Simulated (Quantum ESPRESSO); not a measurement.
Si:

```
CELL_PARAMETERS angstrom
0.32565 -0.22185 2.75188
1.13475 -1.81110 -1.03862
2.59536 3.84425 0.12790
ATOMIC_POSITIONS crystal
Si 0.03754 0.96300 0.03598
Si 0.46246 0.03700 0.46402
```

Program: Quantum ESPRESSO 7.5. Alike in all runs: task single point; no spin polarisation; cell as given; k mesh 10 × 13 × 6.

Order these runs on this cell by their pressure, lowest first.
A. level revPBE+rVV10; potentials or basis GBRV 1.5 LDA; cutoff (eV) 612; smearing cold 0.2 eV; mixing beta 0.7; rVV10 parameter b 6.3; other keys mixing_beta = 0.7
B. level vdW-DF3-opt2; potentials or basis SPMS 1.0 PBE; cutoff (eV) 544; smearing methfessel-paxton 0.136 eV; mixing beta 0.05; nosym yes; other keys nosym = yes; mixing_beta = 0.05
C. level PBE; potentials or basis SSSP 1.3 efficiency PBE; cutoff (eV) 748; smearing fermi-dirac 0.05 eV; mixing beta 0.5

A (17.0 GPa), C (20.5 GPa), B (22.1 GPa).

Caveats: so large a pressure means that the cell lies far from this level's equilibrium, or that cutoff or potentials fall short; the potentials were made for another functional, which shifts forces and pressure (some runs); rVV10's parameter b was fitted to another functional (some runs); pairwise dispersion overbinds metals, which lowers pressure and volume (some runs).

Timing: 3 timed runs behind this (inputs of 2 atoms) needed 35 s to 1.9 min of wall time each, on one thread of Intel Xeon Platinum 8488C (Sapphire Rapids). Among them: PBE single point, 54 s; vdW-DF3-opt2 single point, 1.9 min. Launch command of the longest: `OMP_NUM_THREADS=1 pw.x -in pw.in > pw.out`. This isn't a like-for-like benchmark. The hosts were shared, so the times are rough.
